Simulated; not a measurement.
# Ca2CuO3: magnetic states, part 2 of 4

Aim: for Ca2CuO3, compare magnetic states.

DFT PBE+U, scalar-relativistic, plane waves, PAW.

## (3) Single point: total moment held at 2 μB

input.yaml

```yaml
crystal:
  lattice:
    - [3.262, 0.0, 0.0]
    - [0.0, 7.516, 0.0]
    - [1.631, 1.879, 6.144]
  atoms:
    - { symbol: Ca, position: [0.65, 0.075, 0.7] }
    - { symbol: Ca, position: [0.65, 0.575, 0.7] }
    - { symbol: Ca, position: [0.35, 0.425, 0.3] }
    - { symbol: Ca, position: [0.35, 0.925, 0.3] }
    - { symbol: Cu, position: [0.0, 0.25, 0.0], spin: 1.0 }
    - { symbol: Cu, position: [0.0, 0.75, 0.0], spin: 1.0 }
    - { symbol: O, position: [0.84, 0.17, 0.32] }
    - { symbol: O, position: [0.84, 0.67, 0.32] }
    - { symbol: O, position: [0.16, 0.33, 0.68] }
    - { symbol: O, position: [0.16, 0.83, 0.68] }
    - { symbol: O, position: [0.0, 0.0, 0.0] }
    - { symbol: O, position: [0.0, 0.5, 0.0] }
magnetization:
  spin_polarized: true
  initial_magnetization: 2
  spin_locking: { lock_magnetization: hard }
scf:
  occupations: { method: gaussian, width: 0.02 }
output:
  forces: true
  stress: true
  populations: true
hamiltonian:
  hubbard: { sites: [{ species: Cu, l: d, u_eff: 8.0 }] }
  xc: pbe
kpoints:
  mp_grid: { grid: [8, 4, 4] }
basis:
  ecutwfc: 600
```

On the command line:

```sh
$ dft run input.yaml --threads 4 --pin off --max-ram 8192MiB --backend cpu --events-out ev --progress --plain --runs-dir out
```

Output, shortened:

```text
Warning: crystal.symmetry: narrowed to the stabiliser of the k-point mesh — unitary ops 8 → 4; excluded 4 operations that carry a point of the 8×4×4 mesh (shift [0, 0, 0]) off the mesh (the run samples exactly the mesh kpoints.mp_grid names, as under crystal.symmetry.detect: false, and [...]
Warning: output.stress: scf.convergence.dr2_threshold = 1e-7 eV (the SCF's general default) is looser than the 1.2e-9 eV advised for a printed stress (1e-10 eV for each atom of the cell: 12). What an SCF threshold leaves in a stress goes as its square root, and in the free energy as the [...]
Warning: RAYON_NUM_THREADS=4 ignored (pool sized by the plan → 4); use --threads N
[...]
--- Stress (GPa, compression-positive) ---
        1.382232       0.000020       0.000037
        0.000020       5.915647       0.000033
        0.000037       0.000033       4.906017
  P = ⅓ Tr σ = 4.0680 GPa (40.680 kbar)
--- Band table (eV; the first three rows and the last of 136) ---
[...]
Occupation matrices written to <dir>
--- Löwdin populations: 12 sites ---
  site symbol       q [e]    m [muB]
     0     Ca      8.3474    -0.0003
     1     Ca      8.3474    -0.0003
     2     Ca      8.3474    -0.0003
     3     Ca      8.3474    -0.0003
     4     Cu     17.9802     0.5571
     5     Cu     17.9802     0.5571
     6      O      7.2147     0.1321
     7      O      7.2147     0.1321
     8      O      7.2147     0.1321
     9      O      7.2147     0.1321
    10      O      7.1569     0.1742
    11      O      7.1569     0.1742
  spilling = 0.012961 (of n_electrons = 114.000000)
```

Wall time 61 s (4 threads of Intel Xeon 6975P-C (Granite Rapids), shared host); peak memory 2.3 GiB.

By site:

| atom | moment in the atom's sphere (μB) | Löwdin electrons |
| --- | --- | --- |
| Ca1 | 0.00 | 8.35 |
| Ca2 | 0.00 | 8.35 |
| Ca3 | 0.00 | 8.35 |
| Ca4 | 0.00 | 8.35 |
| Cu5 | 0.61 | 17.98 |
| Cu6 | 0.61 | 17.98 |
| O7 | 0.10 | 7.21 |
| O8 | 0.10 | 7.21 |
| O9 | 0.10 | 7.21 |
| O10 | 0.10 | 7.21 |
| O11 | 0.13 | 7.16 |
| O12 | 0.13 | 7.16 |

The Löwdin counts miss 1.48 of the 114 electrons, which the atomic orbitals do not span, so they are no charges.

## (4) Single point: moments +−, mesh 12×6×6

input.yaml: that of step 3 with these lines changed.

```diff
@@ -11,3 +11,3 @@
     - { symbol: Cu, position: [0.0, 0.25, 0.0], spin: 1.0 }
-    - { symbol: Cu, position: [0.0, 0.75, 0.0], spin: 1.0 }
+    - { symbol: Cu, position: [0.0, 0.75, 0.0], spin: -1.0 }
     - { symbol: O, position: [0.84, 0.17, 0.32] }
@@ -20,4 +20,2 @@
   spin_polarized: true
-  initial_magnetization: 2
-  spin_locking: { lock_magnetization: hard }
 scf:
@@ -32,4 +30,2 @@
 kpoints:
-  mp_grid: { grid: [8, 4, 4] }
-basis:
-  ecutwfc: 600
+  mp_grid: { grid: [12, 6, 6] }
```

On the command line:

```sh
$ dft run input.yaml --threads 4 --pin off --max-ram 8192MiB --backend cpu --events-out ev --progress --plain --runs-dir out
```

Output, shortened:

```text
Warning: crystal.symmetry: narrowed to the stabiliser of the k-point mesh — unitary ops 4 → 2, anti-unitary 4 → 2; excluded 4 operations that carry a point of the 12×6×6 mesh (shift [0, 0, 0]) off the mesh (the run samples exactly the mesh kpoints.mp_grid names, as under [...]
Warning: RAYON_NUM_THREADS=4 ignored (pool sized by the plan → 4); use --threads N
Ca: projections on atomic orbitals take those of the free atom [Ne] 3s2 3p6 4s2, of charge +0.00 (hamiltonian.pseudopotentials.projection_atoms); the dataset's partial waves leave at most 2.9e-7 of an orbital's norm unspanned inside its sphere
[...]
  P = ⅓ Tr σ = 3.5956 GPa (35.956 kbar)
--- Band table (eV; the first three rows and the last of 440) ---
[...]
Occupation matrices written to <dir>
--- Löwdin populations: 12 sites ---
  site symbol       q [e]    m [muB]
     0     Ca      8.3445     0.0019
     1     Ca      8.3445    -0.0019
     2     Ca      8.3445     0.0019
     3     Ca      8.3445    -0.0019
     4     Cu     18.0487     0.4366
     5     Cu     18.0487    -0.4366
     6      O      7.2029     0.1060
     7      O      7.2029    -0.1060
     8      O      7.2029     0.1060
     9      O      7.2029    -0.1060
    10      O      7.1334     0.0000
    11      O      7.1334     0.0000
  spilling = 0.012685 (of n_electrons = 114.000000)
```

Run time: 83 s. Hardware: 4 threads of Intel Xeon 6975P-C (Granite Rapids), shared host; peak memory 3.6 GiB.

Per atom:

| atom | moment in the atom's sphere (μB) | Löwdin electrons |
| --- | --- | --- |
| Ca1 | 0.00 | 8.34 |
| Ca2 | 0.00 | 8.34 |
| Ca3 | 0.00 | 8.34 |
| Ca4 | 0.00 | 8.34 |
| Cu5 | 0.50 | 18.05 |
| Cu6 | -0.50 | 18.05 |
| O7 | 0.08 | 7.20 |
| O8 | -0.08 | 7.20 |
| O9 | 0.08 | 7.20 |
| O10 | -0.08 | 7.20 |
| O11 | 0.00 | 7.13 |
| O12 | 0.00 | 7.13 |

The Löwdin counts miss 1.45 of the 114 electrons, which the atomic orbitals do not span, so they are no charges.

(Continued in part 3 of 4.)
